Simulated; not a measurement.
# NiRh (R-3m): density of states with PBEsol

Aim: the density of states of NiRh with PBEsol.

Program: an electronic-structure code. These are calculated values, not measurements. Logs are shortened: lines on timing, memory, paths and dates and some standing lists are left out, and cuts for length are marked.

## 1. Starting point

Symmetry: R-3m, No. 166, trigonal system. Conventional cell: a = 2.628 Å, b = 2.628 Å, c = 12.335 Å, α = 90.00°, β = 90.00°, γ = 120.00°. Around Rh (site symmetry -3m) lie 6 Ni at 2.56 Å and 6 Rh at 2.63 Å. Ni (site symmetry -3m) is surrounded by 6 Rh at 2.56 Å and 6 Ni at 2.63 Å.

The cell comes from a database or a generator and needn't be the stable form of this composition.

## 2. Density of states, PBEsol, collinear spin, ferromagnetic start

input.yaml

```yaml
crystal:
  lattice:
    - [1.31412834, 0.7587123509, 4.1117064147]
    - [-1.31412834, 0.7587123509, 4.1117064147]
    - [0.0, -1.5174247017, 4.1117064147]
  atoms:
    - { symbol: Rh, position: [0.5, 0.5, 0.5], spin: 0.6 }
    - { symbol: Ni, position: [0.0, 0.0, 0.0], spin: 1.0 }
kpoints:
  mp_grid: { grid: [12, 12, 12] }
scf:
  occupations: { method: fermi_dirac, width: 0.05 }
hamiltonian:
  xc: pbesol
  pseudopotentials: { kind: all_electron, lapw: { basis_error: 0.001 } }
magnetization:
  spin_polarized: true
output:
  forces: true
  stress: true
  eigenvalues: true
  dos: { projected: false, de: 0.2, e_range: [-10, 8] }
```

Potentials or basis: all-electron LAPW, scalar-relativistic.

Command:

```sh
> dft run input.yaml --threads 2 --pin off --max-ram 6144MiB --backend cpu --events-out ev --progress --plain --runs-dir out
```

Standard output:

```text
Warning: RAYON_NUM_THREADS=2 ignored (pool sized by the plan → 2); use --threads N
LAPW: plane waves up to 8.885 Å⁻¹, error target 1.0e-3 eV per atom; small_component_spin mean_spin; Ni in spheres of 1.261 Å, 18 of its electrons in bands, Dirac shells []; Rh in spheres of 1.294 Å, 27 of its electrons in bands, Dirac shells [] (how accurate: hamiltonian.pseudopotentials.lapw.basis_error, Limitations)
Engine: dft, aarch64-unknown-linux-gnu
Pseudopotentials: kind: all_electron
Pseudopotential: Rh, LAPW, valence charge 27, lapw/all_electron/scalar/gaussian/Rh, Koelling and Harmon's equation, gaussian nucleus
Pseudopotential: Ni, LAPW, valence charge 18, lapw/all_electron/scalar/gaussian/Ni, Koelling and Harmon's equation, gaussian nucleus
Functional definition: PBEsol
  exchange = pbesol_x
  correlation = pbesol_c
Crystal: 2 atoms, lattice volume = 24.597 Å³
Basis set: ecut = 300.759949377627 eV, 287 PW (Γ), FFT grids on a1−a3, a2−a3, a3, exchange–correlation at level 2
Bands: 28, of which v1, the nominal top of the filled ones, is band 23 counted from 1 (22 counted from 0)
Symmetry: 12 space group operations
Space group: R-3m (ITA 166), of the structure as read, at distance tolerance 2.9e-5 Å
Magnetic group: BNS 166.97 (UNI 1327), of the structure as read, at distance tolerance 2.9e-5 Å
k-points: 189 of 1728
Non-local potential: Rh, projectors of the file, none
Non-local potential: Ni, projectors of the file, none
Initial density: superposition of atomic densities (chi_scale 0.1, normalization cell)
Starting moments: Σ|m| = 1.6 μB on 2 of 2 sites
Initial wavefunctions: plane waves of lowest kinetic energy (no species holds an atomic orbital)
Functional: x = pbesol(κ = 0.804, μ = 0.12345679012345678), c = pbesol(β = 0.046)
iter 1 solved again at ethr=2.06e-3 eV; its pass at ethr=1.00e-1 eV (dr2=9.26e-1 eV) is discarded
SCF iter   1: F=—  HF=-171470.306279 eV  |F-HF|=—  |Δ(HF+E_count)|=         —  Δρ=3.03e-2 (↑2.58e-2 ↓3.03e-2)  dr2=9.26e-1  dr2_m=7.28e-2  M=0.829 μB ∫|m|=0.849 μB  β_m=0.30  ethr=2.06e-3  ⟨swp⟩=2.0  Hψ=69995  notcnv=0
Mixer restart at iter 1: flushing history
preconditioner: auto → Kerker (q_TF=auto, 3.017 Å⁻¹)  [metal: Δε(μ)=0.003 eV  Ē_g=10.398 eV  σ=0.050 eV  W_gap=0.02  n_scr=14 (ndim 8)  ℏωp=32.6 eV  f_vac=0.000  D(μ)=3.65/eV (n_scr^D=60)]
spin=Collinear: Kerker preconditioning applied to the charge; magnetization (m = ρ↑ − ρ↓) channel mixes plain (no charge-response kernel on spin).
SCF iter   2: F=—  HF=-171470.919041 eV  |F-HF|=—  |Δ(HF+E_count)|=   6.13e-1  Δρ=1.32e-2 (↑1.19e-2 ↓1.32e-2)  dr2=1.63e-1  dr2_m=1.46e-2  M=1.005 μB ∫|m|=1.035 μB  β_m=0.35  ethr=2.06e-3  ⟨swp⟩=2.1  Hψ=32201  notcnv=0
SCF iter   3: F=—  HF=-171471.077284 eV  |F-HF|=—  |Δ(HF+E_count)|=   1.58e-1  Δρ=1.11e-2 (↑8.51e-3 ↓1.11e-2)  dr2=1.38e-1  dr2_m=8.55e-3  M=0.945 μB ∫|m|=0.984 μB  β_m=0.38  ethr=3.62e-4  ⟨swp⟩=2.0  Hψ=31889  notcnv=0
SCF iter   4: F=—  HF=-171471.147449 eV  |F-HF|=—  |Δ(HF+E_count)|=         —  Δρ=4.99e-3 (↑4.71e-3 ↓4.99e-3)  dr2=3.97e-2  dr2_m=1.34e-3  M=0.960 μB ∫|m|=1.010 μB  β_m=0.50  ethr=3.08e-4  ⟨swp⟩=2.0  Hψ=30403  notcnv=0
the basis was enlarged: its passes take 1.4 MiB over the memory plan, 2 of 2 planned eigensolver slots
SCF iter   5: F=—  HF=-171471.161195 eV  |F-HF|=—  |Δ(HF+E_count)|=   1.37e-2  Δρ=2.32e-3 (↑2.32e-3 ↓2.12e-3)  dr2=1.44e-2  dr2_m=5.50e-6  M=0.912 μB ∫|m|=0.975 μB  β_m=0.75  ethr=8.83e-5  ⟨swp⟩=2.0  Hψ=31117  notcnv=0
iter 6 solved again at ethr=1.87e-7 eV; its pass at ethr=3.19e-5 eV (dr2=8.41e-5 eV) is discarded
SCF iter   6: F=—  HF=-171471.159571 eV  |F-HF|=—  |Δ(HF+E_count)|=   1.62e-3  Δρ=1.32e-3 (↑1.14e-3 ↓1.32e-3)  dr2=8.42e-5  dr2_m=2.86e-4  M=0.934 μB ∫|m|=0.998 μB  β_m=0.87  ethr=1.87e-7  ⟨swp⟩=2.0  Hψ=51435  notcnv=0
SCF iter   7: F=—  HF=-171471.160692 eV  |F-HF|=—  |Δ(HF+E_count)|=   1.12e-3  Δρ=5.81e-4 (↑4.38e-4 ↓5.81e-4)  dr2=1.31e-4  dr2_m=3.74e-5  M=0.958 μB ∫|m|=1.021 μB  β_m=0.94  ethr=1.87e-7  ⟨swp⟩=3.0  Hψ=33881  notcnv=0
SCF iter   8: F=—  HF=-171471.160651 eV  |F-HF|=—  |Δ(HF+E_count)|=   4.13e-5  Δρ=6.00e-4 (↑2.43e-4 ↓6.00e-4)  dr2=3.43e-4  dr2_m=1.35e-5  M=0.978 μB ∫|m|=1.043 μB  β_m=0.97  ethr=1.87e-7  ⟨swp⟩=2.5  Hψ=31510  notcnv=0
SCF iter   9: F=—  HF=-171471.160696 eV  |F-HF|=—  |Δ(HF+E_count)|=   4.53e-5  Δρ=1.88e-4 (↑4.04e-5 ↓1.88e-4)  dr2=2.88e-5  dr2_m=1.54e-6  M=0.985 μB ∫|m|=1.051 μB  β_m=0.94  ethr=1.87e-7  ⟨swp⟩=2.0  Hψ=30397  notcnv=0
SCF iter  10: F=—  HF=-171471.160704 eV  |F-HF|=—  |Δ(HF+E_count)|=   7.80e-6  Δρ=5.69e-5 (↑1.08e-5 ↓5.69e-5)  dr2=2.68e-6  dr2_m=1.25e-7  M=0.988 μB ∫|m|=1.055 μB  β_m=0.83  ethr=6.40e-8  ⟨swp⟩=2.0  Hψ=30394  notcnv=0
SCF iter  11: F=—  HF=-171471.160703 eV  |F-HF|=—  |Δ(HF+E_count)|=   9.14e-7  Δρ=1.19e-5 (↑6.45e-6 ↓1.19e-5)  dr2=5.06e-8  dr2_m=1.44e-8  M=0.989 μB ∫|m|=1.056 μB  β_m=0.83  ethr=5.95e-9  ⟨swp⟩=2.0  Hψ=30394  notcnv=0
SCF iter  12: F=—  HF=-171471.160703 eV  |F-HF|=—  |Δ(HF+E_count)|=   3.88e-8  Δρ=3.58e-6 (↑1.45e-6 ↓3.58e-6)  dr2=7.74e-9  dr2_m=7.03e-10  M=0.989 μB ∫|m|=1.055 μB  β_m=0.91  ethr=1.12e-10  ⟨swp⟩=2.1  Hψ=30440  notcnv=0
SCF iter  13: F=—  HF=-171471.160703 eV  |F-HF|=—  |Δ(HF+E_count)|=   3.84e-9  Δρ=6.27e-7 (↑5.84e-7 ↓6.27e-7)  dr2=5.11e-10  dr2_m=2.07e-11  M=0.989 μB ∫|m|=1.055 μB  β_m=0.96  ethr=1.72e-11  ⟨swp⟩=2.0  Hψ=30394  notcnv=0
SCF iter  14: F=-171471.160703 eV  HF=-171471.160703 eV  |F-HF|=1.60e-9  |Δ(HF+E_count)|=  2.04e-10  Δρ=6.73e-7 (↑3.38e-7 ↓6.73e-7)  dr2=4.08e-10  dr2_m=2.16e-11  M=0.989 μB ∫|m|=1.055 μB  ethr=5.07e-12 (applied; sched 1.14e-12)  ⟨swp⟩=2.0  Hψ=30394  notcnv=0
SCF 1 converged in 14 iterations: F = -171471.160703 eV  dr2 = 4.08e-10
SCF converged after 14 iterations
Magnetization: 0.9886 μB (22.9943 up, 22.0057 down)
Absolute magnetization: 1.0554 μB (∫|ρ↑−ρ↓|)
Spin contamination: 0.0106 ħ² per cell (⟨S²⟩ above its minimum at these occupations)
Per-site moments (μB) at R_I (Å): [(0.3522863754926995, 1.2942791857203166), (0.6591059629097185, 1.2609331226729907)]
Free energy (F): -171471.160703 eV
Harris-Foulkes:  -171471.160703 eV  (|F-HF|=1.60e-9)
Internal energy: -171471.129162 eV  (E = F + TS)
E sigma→0 (E₀):  -171471.144933 eV
Entropy (-TS):   -0.031541 eV (-15.770 meV/atom)
Fermi energy:    21.612130 eV
--- Per-component energies (eV) ---
  E_band       = -3068.538300
  E_kinetic    = 177546.841357
  E_xc         = -5410.843177
  E_electrostatic = -343607.127342  (all electrons and nuclei)
  E_smearing   = -0.031541  (= −TS)
  E_closure    = 0.000000  (closes the sum)
  E_atoms      = -171455.373509  (free atoms, spherical and without spin; not in F)
  Σ components = -171471.160703   (vs F -171471.160703, Δ=0.00e0)
  Basis errors (estimates in eV, not in F): energy 2.4e-4 per atom: plane waves 2.0e-4 (1.0e-4 summed), levels above the bands 2.9e-103, relativity 1.6e-8, radial functions 4.0e-5, core shells 9.7e-7; eigenvalues (radial functions only) 2.4e-6; not estimated: angular momenta, meshes, grids; target (lapw.basis_error) 1.0e-3; muffin-tin radii Ni 1.261 Å, Rh 1.294 Å
--- Forces (eV/Å), atoms counted from 1 ---
  atom   1  Rh    -0.00000000     0.00000000    -0.00000000
  atom   2  Ni     0.00000000     0.00000000     0.00000000
  max |Σ_I F_I| component: 4.21e-30 eV/Å
--- Stress (GPa, compression-positive) ---
       -3.462766       0.000000       0.000000
        0.000000      -3.462766       0.000000
        0.000000       0.000000       0.437351
  P = ⅓ Tr σ = -2.1627 GPa (-21.627 kbar)
--- Band table (eV; the first three rows and the last of 378) ---
  k-point 0 ↑: bands = ["-275.2181", "-275.2181", "-275.1818", "-275.1787", "-275.1787", "-81.6890", "-57.1604", "-42.3475", "-42.1045", "-42.1045", "-25.0181", "-24.7111", "-24.7111", "13.0978", "15.8527", "18.4272", "18.4272", "19.0712", "19.0712", "19.2168", "20.4254", "20.4254", "21.7893", "21.7893", "22.2645", "29.5907", "38.0509", "41.0695"]
  k-point 1 ↑: bands = ["-275.2181", "-275.2181", "-275.1818", "-275.1787", "-275.1787", "-81.6883", "-57.1537", "-42.3467", "-42.1106", "-42.1060", "-25.0117", "-24.7598", "-24.7226", "13.3424", "16.0420", "18.2936", "18.5884", "18.9467", "19.1382", "19.2695", "20.3200", "20.4606", "20.6927", "21.7161", "23.5937", "29.6489", "38.3287", "40.5293"]
  k-point 2 ↑: bands = ["-275.2181", "-275.2181", "-275.1818", "-275.1787", "-275.1787", "-81.6863", "-57.1353", "-42.3444", "-42.1272", "-42.1102", "-24.9940", "-24.8920", "-24.7539", "14.0329", "16.5234", "17.9977", "18.5496", "18.9780", "19.3680", "19.4054", "19.6714", "20.2121", "20.5941", "21.5162", "25.1762", "29.9085", "37.0555", "39.5984"]
  k-point 188 ↓: bands = ["-275.1602", "-275.1602", "-275.1230", "-275.1078", "-275.1078", "-80.8711", "-56.8810", "-41.5456", "-41.3091", "-41.3091", "-24.7092", "-24.4372", "-24.4372", "15.1568", "15.4641", "18.5669", "18.9991", "18.9991", "19.6688", "20.2084", "20.2084", "20.7937", "20.7937", "21.2959", "21.2959", "35.9115", "38.6946", "39.3355"]
```

Run time: 66 s. Hardware: 2 threads of Arm Neoverse V2, shared host; peak memory 1 GiB.

What came out:

```yaml
Free_energy: -171471.1607 eV
Pressure: -2.2 GPa
Band_gap_on_the_k_mesh: none (metal or under the smearing width)
Net_moment: 0.99 μB per cell
Absolute_moment: 1.06 μB per cell
Site_moments: Rh +0.35; Ni +0.66 μB
```

Levels at points of the mesh, in eV from the Fermi level:
Spin up:
| k point | band 20 | band 21 | band 22 | band 23 | band 24 | band 25 | band 26 | band 27 |
| --- | --- | --- | --- | --- | --- | --- | --- | --- |
| (0.00, 0.00, 0.00) | -2.40 | -1.19 | -1.19 | 0.18 | 0.18 | 0.65 | 7.98 | 16.44 |
| (0.00, 0.00, -0.50) | -1.75 | -1.47 | -0.74 | 0.97 | 2.26 | 4.20 | 8.15 | 11.00 |
| (0.00, -0.50, -0.50) | -0.47 | 0.00 | 0.12 | 0.45 | 1.00 | 2.94 | 6.99 | 11.09 |
| (-0.50, -0.50, -0.50) | -2.10 | -2.10 | -1.45 | -1.45 | -0.62 | -0.62 | 14.12 | 17.03 |
Spin down:
```csv
k point,band 19,band 20,band 21,band 22,band 23,band 24,band 25,band 26
"(0.00, 0.00, 0.00)",-1.95,-1.77,-0.68,-0.68,0.67,0.67,0.67,8.24
"(0.00, 0.00, -0.50)",-1.74,-1.18,-1.12,0.01,1.22,2.65,4.34,8.35
"(0.00, -0.50, -0.50)",-0.02,0.00,0.24,0.63,0.94,1.28,2.97,7.25
"(-0.50, -0.50, -0.50)",-1.94,-1.40,-1.40,-0.82,-0.82,-0.32,-0.32,14.30
```

States per cell in windows of 1 eV (zero at the Fermi level; states under -8 eV left out):
| from (eV) | up | down |
| --- | --- | --- |
| -8.0 | 0.08 | 0.07 |
| -7.0 | 0.19 | 0.15 |
| -6.0 | 1.04 | 0.87 |
| -5.0 | 1.22 | 1.06 |
| -4.0 | 1.42 | 1.33 |
| -3.0 | 2.20 | 1.60 |
| -2.0 | 1.99 | 2.01 |
| -1.0 | 1.81 | 1.92 |
| 0.0 | 0.64 | 1.47 |
| 1.0 | 0.30 | 0.34 |
| 2.0 | 0.28 | 0.30 |
| 3.0 | 0.25 | 0.26 |
| 4.0 | 0.22 | 0.23 |
| 5.0 | 0.20 | 0.20 |
| 6.0 | 0.12 | 0.14 |
| 7.0 | 0.27 | 0.23 |
